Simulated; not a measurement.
# Cu: other elements on the same sites, part 2 of 2

Aim: put other elements on the sites of Cu (Cu → Ag; Cu → Ca), relax each crystal within the symmetry of the start, and see how size, gap and stability follow.

DFT PBEsol, scalar-relativistic, plane waves, PAW. Earlier steps stand in the parts before.

**7. Probe: one point at the start (Ca)**

input.yaml reads:

```yaml
crystal:
  lattice:
    - [3.0714221338, 0.0, 0.0]
    - [-1.5357110669, 2.6599295936, 0.0]
    - [0.0, 0.0, 5.0161174717]
  atoms:
    - { symbol: Ca, position: [0.3333333333, 0.6666666667, 0.25] }
    - { symbol: Ca, position: [0.6666666667, 0.3333333333, 0.75] }
basis:
  ecutwfc: 420
kpoints:
  mp_grid: { grid: [6, 6, 4] }
hamiltonian:
  xc: pbesol
scf:
  occupations: { method: gaussian, width: 0.1 }
output:
  forces: true
  stress: true
  eigenvalues: true
```

Started as:

```
$ dft run input.yaml --threads 1 --pin off --max-ram 2560MiB --backend cpu --events-out ev --progress --plain --runs-dir out
```

Output, shortened:

```text
Warning: RAYON_NUM_THREADS=1 ignored (pool sized by the plan → 1); use --threads N
[...]
Pseudopotentials: kind: paw
Pseudopotential: Ca, paw, valence charge 10, recommended cutoff 420 eV (normal), Ca.paw
Functional definition: PBEsol
[...]
Crystal: 2 atoms, lattice volume = 40.981 Å³
Basis set: ecut = 420 eV, 785 PW (Γ), exchange–correlation on 48×48×72 points (8 copies of the dense FFT grid, shifted against one another)
[...]
  atom   2  Ca     0.00000000    -0.00000000     0.00000000
[...]
--- Stress (GPa, compression-positive) ---
       30.975309       0.000000       0.000000
       -0.000000      30.975309       0.000000
        0.000000       0.000000      33.357631
  P = ⅓ Tr σ = 31.7694 GPa (317.694 kbar)
--- Band table (eV; the first three rows and the last of 21) ---
  k-point 0: bands = ["-28.8078", "-28.5194", "-10.6355", "-9.3760", "-9.3760", "-9.2080", "-9.2080", "-9.1931", "7.0816", "10.3524", "13.6058", "14.8679", "14.8679", "14.8791"]
[...]
```

Wall time 0.61 s (1 thread of Intel Xeon Platinum 8488C (Sapphire Rapids), shared host); peak memory 0.33 GiB.

Read-out: pressure 31.8 GPa, largest force 0.00 eV/Å, gap on this mesh none (metal). With stress or forces this large, a rough relaxation on a coarse mesh goes ahead of the careful one.

**8. A loose first relaxation (Ca)**

input.yaml: that of step 7 with these lines changed.

```diff
@@ -20 +20,6 @@
   eigenvalues: true
+relax:
+  adjacent_minimum: "off"
+  f_tol: 0.05
+  max_steps: 60
+  cell: { stress_tol: 0.5 }
```

Started as:

```
$ dft run input.yaml --threads 1 --pin off --max-ram 2560MiB --backend cpu --events-out ev --progress --plain --runs-dir out
```

Output:

```text
Warning: RAYON_NUM_THREADS=1 ignored (pool sized by the plan → 1); use --threads N
Engine: dft, x86_64-unknown-linux-gnu
Pseudopotentials: kind: paw
Pseudopotential: Ca, paw, valence charge 10, recommended cutoff 420 eV (normal), Ca.paw
Functional definition: PBEsol
  exchange = pbesol_x
  correlation = pbesol_c
Crystal: 2 atoms, lattice volume = 40.981 Å³
Basis set: ecut = 420 eV, 785 PW (Γ), exchange–correlation on 48×48×72 points (8 copies of the dense FFT grid, shifted against one another)
Bands: 14, of which v1, the nominal top of the filled ones, is band 10 counted from 1 (9 counted from 0)
Symmetry: 24 space group operations
Space group: P63/mmc (ITA 194), of the structure as read, at distance tolerance 3.4e-5 Å
k-points: 21 of 144
Non-local potential: Ca, projectors of the file, l = 0: 3, l = 1: 2, l = 2: 2
PAW form: soft (Blöchl's): semilocal exchange-correlation on the pseudo side does not see the compensation charge
PAW frozen core: Ca, regenerated for the run's functional, and the local potential with it (the file was generated under x = pbe(κ = 0.804, μ = 0.2195149727645171), c = pbe(β = 0.06672455060314922))
PAW one-centre angular grid: Ca, 110 points (default); XC on 64 Gauss nodes
Initial density: superposition of atomic densities (neutral atoms: chi_scale 0, normalization atom), corrected by the library's trained network
Initial wavefunctions: pseudopotential atomic-orbital guess
Functional: x = pbesol(κ = 0.804, μ = 0.12345679012345678), c = pbesol(β = 0.046)
SCF iter   1: F=—  HF=-3584.848992 eV  |F-HF|=—  |Δ(HF+E_count)|=         —  Δρ=6.18e-3  dr2=1.64e-2  ethr=1.77e-3  ⟨swp⟩=6.7  Hψ=1832  notcnv=0
preconditioner: auto → none  [insulator: Δε(μ)=0.263 eV  Ē_g=18.064 eV  σ=0.100 eV  W_gap=0.61  n_scr=8 (ndim 8)  ℏωp=23.2 eV  f_vac=0.000  D(μ)=1.21/eV (n_scr^D=2)  ε∞_Penn≈2.6]
SCF iter   2: F=—  HF=-3584.842181 eV  |F-HF|=—  |Δ(HF+E_count)|=   6.81e-3  Δρ=2.04e-3  dr2=1.24e-3  ethr=8.21e-5  ⟨swp⟩=3.0  Hψ=743  notcnv=0
SCF iter   3: F=—  HF=-3584.842078 eV  |F-HF|=—  |Δ(HF+E_count)|=   1.03e-4  Δρ=5.29e-4  dr2=4.38e-5  ethr=6.20e-6  ⟨swp⟩=2.0  Hψ=345  notcnv=0
SCF iter   4: F=—  HF=-3584.842098 eV  |F-HF|=—  |Δ(HF+E_count)|=   2.04e-5  Δρ=5.65e-5  dr2=9.54e-7  ethr=2.19e-7  ⟨swp⟩=2.4  Hψ=492  notcnv=0
SCF iter   5: F=—  HF=-3584.842098 eV  |F-HF|=—  |Δ(HF+E_count)|=   2.55e-7  Δρ=1.89e-5  dr2=1.26e-7  ethr=4.77e-9  ⟨swp⟩=2.0  Hψ=503  notcnv=0
SCF iter   6: F=-3584.842098 eV  HF=-3584.842098 eV  |F-HF|=8.08e-9  |Δ(HF+E_count)|=   5.60e-8  Δρ=5.07e-6  dr2=9.41e-9  ethr=5.00e-10  ⟨swp⟩=4.5  Hψ=1170  notcnv=0
SCF 1 converged in 6 iterations: F = -3584.842098 eV  dr2 = 9.41e-9
relax step   1: F+E_penalty+E_count = -3584.84209818 eV  Δ(F+E_penalty+E_count) = +0.000e0 eV  max|allowed force component| = 0.000e0 eV/Å  Δτ_max = 0.0000 Å  P = +31.769 GPa  Ω = 40.981 Å³  (6 SCF iters, dr2 threshold 1.00e-7 eV, accepted)
Crystal: 2 atoms, lattice volume = 46.944 Å³
Basis set: ecut = 420 eV, 941 PW (Γ), exchange–correlation on 48×48×72 points (8 copies of the dense FFT grid, shifted against one another)
Initial density: handed on by an earlier stage of this run
Initial wavefunctions: those handed on with the density
iter 1 solved again at ethr=3.72e-5 eV; its pass at ethr=3.10e-3 eV (dr2=7.44e-3 eV) is discarded
SCF iter   1: F=—  HF=-3585.815295 eV  |F-HF|=—  |Δ(HF+E_count)|=         —  Δρ=4.29e-3  dr2=7.67e-3  ethr=3.72e-5  ⟨swp⟩=1.0  Hψ=2109  notcnv=0
preconditioner: auto → none  [metal: Δε(μ)=0.089 eV  Ē_g=2.838 eV  σ=0.100 eV  W_gap=0.41  n_scr=8 (ndim 8)  ℏωp=10.8 eV  f_vac=0.000  D(μ)=1.87/eV (n_scr^D=22)]
SCF iter   2: F=—  HF=-3585.813474 eV  |F-HF|=—  |Δ(HF+E_count)|=   1.82e-3  Δρ=1.35e-3  dr2=5.38e-4  ethr=3.72e-5  ⟨swp⟩=2.8  Hψ=506  notcnv=0
SCF iter   3: F=—  HF=-3585.813588 eV  |F-HF|=—  |Δ(HF+E_count)|=   1.13e-4  Δρ=4.27e-4  dr2=3.16e-5  ethr=2.69e-6  ⟨swp⟩=2.0  Hψ=434  notcnv=0
SCF iter   4: F=—  HF=-3585.813600 eV  |F-HF|=—  |Δ(HF+E_count)|=   1.21e-5  Δρ=5.73e-5  dr2=3.93e-7  ethr=1.58e-7  ⟨swp⟩=2.2  Hψ=471  notcnv=0
SCF iter   5: F=-3585.813600 eV  HF=-3585.813600 eV  |F-HF|=1.56e-9  |Δ(HF+E_count)|=   3.73e-7  Δρ=4.27e-6  dr2=2.67e-9  ethr=1.00e-9  ⟨swp⟩=5.2  Hψ=1342  notcnv=0
SCF 2 converged in 5 iterations: F = -3585.813600 eV  dr2 = 2.67e-9
relax step   2: F+E_penalty+E_count = -3585.81360011 eV  Δ(F+E_penalty+E_count) = -9.715e-1 eV  max|allowed force component| = 1.850e-17 eV/Å  Δτ_max = 0.0000 Å  P = +21.055 GPa  Ω = 46.944 Å³  energy of the carried Pulay correction = -9.357e-5 eV  (5 SCF iters, dr2 threshold 2.00e-7 eV, accepted)
Crystal: 2 atoms, lattice volume = 53.121 Å³
Basis set: ecut = 420 eV, 1051 PW (Γ), exchange–correlation on 48×48×72 points (8 copies of the dense FFT grid, shifted against one another)
iter 1 solved again at ethr=2.05e-5 eV; its pass at ethr=3.10e-3 eV (dr2=4.10e-3 eV) is discarded
SCF iter   1: F=—  HF=-3586.480588 eV  |F-HF|=—  |Δ(HF+E_count)|=         —  Δρ=3.14e-3  dr2=4.18e-3  ethr=2.05e-5  ⟨swp⟩=1.3  Hψ=2193  notcnv=0
preconditioner: auto → Kerker (q_TF=auto, 2.318 Å⁻¹)  [metal: Δε(μ)=0.029 eV  Ē_g=2.809 eV  σ=0.100 eV  W_gap=0.16  n_scr=10 (ndim 8)  ℏωp=10.2 eV  f_vac=0.000  D(μ)=3.68/eV (n_scr^D=36)]
SCF iter   2: F=—  HF=-3586.480565 eV  |F-HF|=—  |Δ(HF+E_count)|=   2.33e-5  Δρ=1.82e-3  dr2=1.61e-3  ethr=2.05e-5  ⟨swp⟩=1.0  Hψ=294  notcnv=0
SCF iter   3: F=—  HF=-3586.480623 eV  |F-HF|=—  |Δ(HF+E_count)|=   5.76e-5  Δρ=2.52e-4  dr2=4.88e-5  ethr=8.04e-6  ⟨swp⟩=2.2  Hψ=444  notcnv=0
SCF iter   4: F=—  HF=-3586.480596 eV  |F-HF|=—  |Δ(HF+E_count)|=   2.65e-5  Δρ=4.59e-5  dr2=9.55e-7  ethr=2.44e-7  ⟨swp⟩=1.0  Hψ=295  notcnv=0
SCF iter   5: F=-3586.480596 eV  HF=-3586.480596 eV  |F-HF|=2.41e-9  |Δ(HF+E_count)|=   2.98e-9  Δρ=9.10e-6  dr2=1.99e-8  ethr=1.00e-9  ⟨swp⟩=5.8  Hψ=1468  notcnv=0
SCF 3 converged in 5 iterations: F = -3586.480596 eV  dr2 = 1.99e-8
relax step   3: F+E_penalty+E_count = -3586.48059612 eV  Δ(F+E_penalty+E_count) = -6.670e-1 eV  max|allowed force component| = 6.476e-17 eV/Å  Δτ_max = 0.0000 Å  P = +13.890 GPa  Ω = 53.121 Å³  energy of the carried Pulay correction = -1.780e-4 eV  (5 SCF iters, dr2 threshold 2.00e-7 eV, accepted)
[... 10 lines left out ...]
relax step   4: F+E_penalty+E_count = -3586.95676733 eV  Δ(F+E_penalty+E_count) = -4.762e-1 eV  max|allowed force component| = 1.388e-17 eV/Å  Δτ_max = 0.0000 Å  P = +8.182 GPa  Ω = 60.135 Å³  energy of the carried Pulay correction = -2.616e-4 eV  (5 SCF iters, dr2 threshold 2.00e-7 eV, accepted)
[... 10 lines left out ...]
relax step   5: F+E_penalty+E_count = -3587.24024777 eV  Δ(F+E_penalty+E_count) = -2.835e-1 eV  max|allowed force component| = 1.503e-17 eV/Å  Δτ_max = 0.0000 Å  P = +3.591 GPa  Ω = 67.954 Å³  energy of the carried Pulay correction = -3.426e-4 eV  (5 SCF iters, dr2 threshold 2.00e-7 eV, accepted)
[... 10 lines left out ...]
relax step   6: F+E_penalty+E_count = -3587.31865880 eV  Δ(F+E_penalty+E_count) = -7.841e-2 eV  max|allowed force component| = 1.850e-17 eV/Å  Δτ_max = 0.0000 Å  P = -0.055 GPa  Ω = 75.156 Å³  energy of the carried Pulay correction = -4.077e-4 eV  (5 SCF iters, dr2 threshold 2.00e-7 eV, accepted)
[... 11 lines left out ...]
relax step   7: F+E_penalty+E_count = -3587.41195038 eV  Δ(F+E_penalty+E_count) = -9.329e-2 eV  max|allowed force component| = 1.503e-17 eV/Å  Δτ_max = 0.0000 Å  P = +1.685 GPa  Ω = 75.156 Å³  stress off target by 1.84e0 GPa  SCF on the basis re-selected at this cell (its energy is not comparable with the rows above)  (6 SCF iters)
[... 11 lines left out ...]
relax step   8: F+E_penalty+E_count = -3587.43837583 eV  Δ(F+E_penalty+E_count) = -2.643e-2 eV  max|allowed force component| = 1.735e-17 eV/Å  Δτ_max = 0.0000 Å  P = +0.610 GPa  Ω = 78.899 Å³  energy of the carried Pulay correction = -3.179e-5 eV  (5 SCF iters, dr2 threshold 2.00e-7 eV, accepted)
[... 9 lines left out ...]
relax step   9: F+E_penalty+E_count = -3587.44301700 eV  Δ(F+E_penalty+E_count) = -4.641e-3 eV  max|allowed force component| = 1.214e-17 eV/Å  Δτ_max = 0.0000 Å  P = +0.008 GPa  Ω = 81.376 Å³  energy of the carried Pulay correction = -6.342e-5 eV  (4 SCF iters, dr2 threshold 2.00e-7 eV, accepted)
Basis set: ecut = 420 eV, 1617 PW (Γ), exchange–correlation on 54×54×90 points (8 copies of the dense FFT grid, shifted against one another)
iter 1 solved again at ethr=4.95e-8 eV; its pass at ethr=3.10e-3 eV (dr2=9.91e-6 eV) is discarded
SCF iter   1: F=—  HF=-3587.443070 eV  |F-HF|=—  |Δ(HF+E_count)|=         —  Δρ=2.77e-5  dr2=1.04e-7  ethr=4.95e-8  ⟨swp⟩=4.0  Hψ=2947  notcnv=0
preconditioner: auto → Kerker (q_TF=auto, 2.159 Å⁻¹)  [metal: Δε(μ)=0.060 eV  Ē_g=2.525 eV  σ=0.100 eV  W_gap=0.33  n_scr=22 (ndim 8)  ℏωp=8.2 eV  f_vac=0.000  D(μ)=2.91/eV (n_scr^D=22)]
SCF iter   2: F=—  HF=-3587.443067 eV  |F-HF|=—  |Δ(HF+E_count)|=   3.10e-6  Δρ=1.44e-5  dr2=4.00e-8  ethr=5.19e-10  ⟨swp⟩=1.0  Hψ=294  notcnv=0
SCF iter   3: F=-3587.443067 eV  HF=-3587.443067 eV  |F-HF|=1.41e-9  |Δ(HF+E_count)|=   1.18e-7  Δρ=1.54e-6  dr2=1.57e-9  ethr=1.00e-11  ⟨swp⟩=3.1  Hψ=1228  notcnv=0
SCF 10 converged in 3 iterations: F = -3587.443067 eV  dr2 = 1.57e-9
relax step  10: F+E_penalty+E_count = -3587.44306727 eV  Δ(F+E_penalty+E_count) = -5.027e-5 eV  max|allowed force component| = 5.782e-18 eV/Å  Δτ_max = 0.0000 Å  P = +0.008 GPa  Ω = 81.376 Å³  stress off target by 1.34e-2 GPa  SCF on the basis re-selected at this cell (its energy is not comparable with the rows above)  (3 SCF iters)
basis re-selected at this cell: Δ(F+E_penalty+E_count) = -5.027e-5 eV, ΔP = +0.000 GPa vs the last step (what re-selecting the basis moved, of the pressure what is left beyond the Pulay correction that the steps carried, after the strain that the cell walked since its last selection, with what the two solves' SCF thresholds leave and, on support functions, any second-order correction that the steps lacked; it is no measure of the basis error at this ecutwfc). The dense FFT grid was sized anew with the basis: this SCF ran on 27×27×45 points, the steps before it on 25×25×45, so part of this shift can come from that change (see relax.cell in the input reference). This SCF's stress stands 1.34e-2 GPa from its target on what of the cell is left free (relax.cell.stress_tol is 5.00e-1 GPa) and its largest allowed force component is 5.78e-18 eV/Å (relax.f_tol is 5.00e-2 eV/Å): within both
SCF converged after 3 iterations
Free energy (F): -3587.443067 eV
Harris-Foulkes:  -3587.443067 eV  (|F-HF|=1.41e-9)
Internal energy: -3587.428502 eV  (E = F + TS)
E sigma→0 (E₀):  -3587.435784 eV
Entropy (-TS):   -0.014566 eV (-7.283 meV/atom)
Fermi energy:    5.172234 eV
--- Per-component energies (eV) ---
  E_band       = -343.419444
  E_kinetic    = 551.117681
  E_local      = -1676.436573  (includes V_loc(G=0)·N_el)
  E_nonlocal   = 129.468189
  E_hartree    = 559.302915
  E_xc         = -268.606823
  E_vxc        = -336.548112  (∫ρ·V_xc dr)
  E_paw        = -1673.451896  (= ΣΔE_a)
  E_vpaw       = -129.625731  (= ΣTr[D̂ρ^β])
  E_aug_tail   = -0.000011  (compensation charges beyond the density's cutoff)
  E_ewald      = -1209.059572
  E_core_change = 0.237589  (= ΣΔE_core)
  E_smearing   = -0.014566  (= −TS)
  E_closure    = -0.000000  (closes the sum)
  Σ components = -3587.443067   (vs F -3587.443067, Δ=0.00e0)
--- Forces (eV/Å), atoms counted from 1 ---
  atom   1  Ca    -0.00000000    -0.00000000    -0.00000000
  atom   2  Ca     0.00000000     0.00000000     0.00000000
  max |Σ_I F_I| component: 0.00e0 eV/Å
--- Stress (GPa, compression-positive) ---
        0.013366      -0.000000       0.000000
       -0.000000       0.013366       0.000000
        0.000000       0.000000      -0.002648
  P = ⅓ Tr σ = 0.0080 GPa (0.080 kbar)
--- Band table (eV; the first three rows and the last of 21) ---
  k-point 0: bands = ["-36.6221", "-36.6075", "-17.7514", "-17.6352", "-17.6352", "-17.6163", "-17.6163", "-17.6015", "1.0326", "4.0186", "4.8940", "7.3821", "7.5121", "7.5121"]
  k-point 1: bands = ["-36.6200", "-36.6096", "-17.7298", "-17.6325", "-17.6325", "-17.6238", "-17.6191", "-17.6191", "1.2957", "3.1272", "5.6435", "7.1314", "7.4729", "7.4729"]
  k-point 2: bands = ["-36.6148", "-36.6148", "-17.6772", "-17.6772", "-17.6258", "-17.6258", "-17.6258", "-17.6258", "2.0422", "2.0422", "6.4921", "6.4921", "7.5166", "7.5166"]
  k-point 20: bands = ["-36.6009", "-36.6009", "-17.7396", "-17.7396", "-17.7184", "-17.7184", "-17.6353", "-17.6353", "5.3175", "5.3175", "5.5751", "5.5751", "5.6892", "5.6892"]
--- Relaxed structure (8 steps of the walk, 8 accepted, 2 SCFs on fresh bases) ---
  F+E_penalty+E_count = -3587.44306727 eV   max|allowed force component| = 5.782e-18 eV/Å   (the final SCF, on the basis selected at the relaxed cell)
  cell:  # Å, volume = 81.3758 Å³
    - [3.8269920034907785, 0.0, 0.0]
    - [-1.9134960017453893, 3.3142722951029193, 0.0]
    - [0.0, 0.0, 6.415777359222989]
  atoms:
    - { symbol: Ca, position: [0.3333333333333333, 0.6666666666666666, 0.25000000000000006] }
    - { symbol: Ca, position: [0.6666666666666666, 0.3333333333333333, 0.7500000000000002] }
```

Run time: 7 s. Hardware: 1 thread of Intel Xeon Platinum 8488C (Sapphire Rapids), shared host; peak memory 0.38 GiB.

Step by step:

```csv
step,energy from step 1 (eV/cell),largest force component (eV/Å),pressure (GPa),volume (Å³)
1,0.0000,0.0000,31.77,40.98
2,-0.9715,0.0000,21.05,46.94
3,-1.6385,0.0000,13.89,53.12
4,-2.1147,0.0000,8.18,60.14
5,-2.3981,0.0000,3.59,67.95
6,-2.4766,0.0000,-0.06,75.16
7,-2.5699,0.0000,1.69,75.16
8,-2.5963,0.0000,0.61,78.90
9,-2.6009,0.0000,0.01,81.38
10,-2.6010,0.0000,0.01,81.38
```

Step 1 is the start. Steps 7, 10 each repeat the geometry before them on a plane-wave basis chosen anew, so the energy can jump there without any move.

|  | before | after | change |
| --- | --- | --- | --- |
| a (Å) | 3.071 | 3.827 | +24.6 % |
| b (Å) | 3.071 | 3.827 | +24.6 % |
| c (Å) | 5.016 | 6.416 | +27.9 % |
| volume (Å³/atom) | 20.49 | 40.69 | +98.6 % |
| shortest distance (Å) | 3.071 | 3.827 | +24.6 % |
| space group (0.01 Å) | P6_3/mmc | P6_3/mmc | same |

The run keeps the 24 symmetry operations of the start, so it could not have lowered the symmetry.

**9. Relaxing cell and atoms (Ca)**

input.yaml reads:

```yaml
crystal:
  lattice:
    - [3.8269920035, 0.0, 0.0]
    - [-1.9134960017, 3.3142722951, 0.0]
    - [0.0, 0.0, 6.4157773592]
  atoms:
    - { symbol: Ca, position: [0.3333333333, 0.6666666667, 0.25] }
    - { symbol: Ca, position: [0.6666666667, 0.3333333333, 0.75] }
basis:
  ecutwfc: 420
kpoints:
  mp_grid: { grid: [12, 12, 8] }
hamiltonian:
  xc: pbesol
scf:
  occupations: { method: gaussian, width: 0.1 }
output:
  forces: true
  stress: true
  eigenvalues: true
  write_density: true
  write_potential: true
  elf: true
  volumetric_format: npy
relax:
  adjacent_minimum: "off"
  f_tol: 0.01
  max_steps: 60
  cell: { stress_tol: 0.1 }
```

Started as:

```
$ dft run input.yaml --threads 1 --pin off --max-ram 2560MiB --backend cpu --events-out ev --progress --plain --runs-dir out
```

Output, shortened:

```text
Warning: RAYON_NUM_THREADS=1 ignored (pool sized by the plan → 1); use --threads N
[...]
Pseudopotentials: kind: paw
Pseudopotential: Ca, paw, valence charge 10, recommended cutoff 420 eV (normal), Ca.paw
Functional definition: PBEsol
[...]
Crystal: 2 atoms, lattice volume = 81.376 Å³
Basis set: ecut = 420 eV, 1617 PW (Γ), exchange–correlation on 54×54×90 points (8 copies of the dense FFT grid, shifted against one another)
[...]
  F+E_penalty+E_count = -3587.46319503 eV   max|allowed force component| = 1.156e-17 eV/Å   (the final SCF, on the basis selected at the relaxed cell)
  cell:  # Å, volume = 81.4829 Å³
    - [3.8526001104159535, -2.9060609464749957e-11, 1.4173761447466133e-34]
    - [-1.9263000551828096, 3.336449566257479, 2.728266422300671e-34]
    - [1.4256998348822177e-34, 6.653265896117015e-34, 6.339108211655135]
  atoms:
    - { symbol: Ca, position: [0.33333333333333337, 0.6666666666666666, 0.25] }
    - { symbol: Ca, position: [0.6666666666666666, 0.33333333333333326, 0.75] }
```

Run time: 15 s. Hardware: 1 thread of Intel Xeon Platinum 8488C (Sapphire Rapids), shared host; peak memory 0.46 GiB.

Step by step:

| step | energy from step 1 (eV/cell) | largest force component (eV/Å) | pressure (GPa) | volume (Å³) |
| --- | --- | --- | --- | --- |
| 1 | 0.0000 | 0.0000 | 0.02 | 81.38 |
| 2 | -0.0014 | 0.0000 | 0.01 | 81.42 |
| 3 | -0.0020 | 0.0000 | 0.01 | 81.48 |
| 4 | -0.0020 | 0.0000 | 0.01 | 81.48 |

Step 1 is the start. Step 4 repeats the geometry before it on a plane-wave basis chosen anew for that cell, so its energy need not be comparable with the rows above.

|  | before | after | change |
| --- | --- | --- | --- |
| a (Å) | 3.827 | 3.853 | +0.7 % |
| b (Å) | 3.827 | 3.853 | +0.7 % |
| c (Å) | 6.416 | 6.339 | -1.2 % |
| volume (Å³/atom) | 40.69 | 40.74 | +0.1 % |
| shortest distance (Å) | 3.827 | 3.853 | +0.7 % |
| space group (0.01 Å) | P6_3/mmc | P6_3/mmc | same |

Forces and stress were held to the start's 24 operations: a distortion of lower symmetry was not tested.

Density in a lattice plane of the grid's cell (edges 3.85 and 6.34 Å, at 0.333 of the third edge), which holds Ca.

Ten even steps from ' ' (0.05 e/Å³) to '@' (6.71 e/Å³):
```
                            
                            
                ::----..    
              ::++####==..  
              --##@@@@**::  
              ::++####==..  
                ::----..    
                            
                            
                            
                            
                            
                            
                            
                            
                            
                            
                            
                            
                            
```
Columns run along the first of these edges and rows up along the second, over one cell in 14 and 20 even steps from the bottom left corner. Atoms in the plane (fractional): Ca at (0.67, 0.75).

ELF in the same plane.

Ten even steps from ' ' (0.06) to '@' (0.85):
```
--++****++--..            ..
..==++++--    ..--++==::    
  ::====..  ..**@@@@@@%%++  
  ..--::    ==@@@@@@@@@@%%::
    --::    **@@@@%%@@@@@@==
  ..--::    ==@@@@@@@@@@%%::
  ::====..  ..**@@@@@@%%++  
..==++++--    ..--++==::    
--++****++--..            ..
++++++++++++==::........--==
----::::--====++++====++++==
..        ..--++******++==::
            ..--++****++--..
              ::==++++==..  
    ....      ::==++++--..  
              ::==++++==..  
            ..--++****++--..
..        ..--++******++==::
----::::--====++++====++++==
++++++++++++==::........--==
```
Columns run along the first of these edges and rows up along the second, over one cell in 14 and 20 even steps from the bottom left corner. Atoms in the plane (fractional): Ca at (0.67, 0.75).

Both are smooth fields of the valence electrons: close to the nuclei they are not physical.

The highest ELF values outside the cores: 0.64 between the atoms, 2.7 Å from Ca.

**10. The crystals compared**

Lengths are those of the vectors of the cell that was run:

```
   swap  formula  volume (Å³/atom)  a (Å)  b (Å)  c (Å)  gap (eV)     space group
   none       Cu             11.32  2.521  2.521  4.117     metal  P6_3/mmc (194)
Cu → Ag       Ag             16.69  2.868  2.868  4.688     metal  P6_3/mmc (194)
Cu → Ca       Ca             40.74  3.853  3.853  6.339     metal  P6_3/mmc (194)
```

Lengths are those of the computed cell.

**11. Outcome**

The summary covers parts 1 to 2.

| quantity | value |
| --- | --- |
| Cu → Ag (Ag) | 16.69 Å³/atom, gap none (metal) |
| Cu → Ca (Ca) | 40.74 Å³/atom, gap none (metal) |

**Reading.** The volume per atom runs from +47.4 % (Ag) to +259.7 % (Ca) against the relaxed parent. All of them are metals at this level.
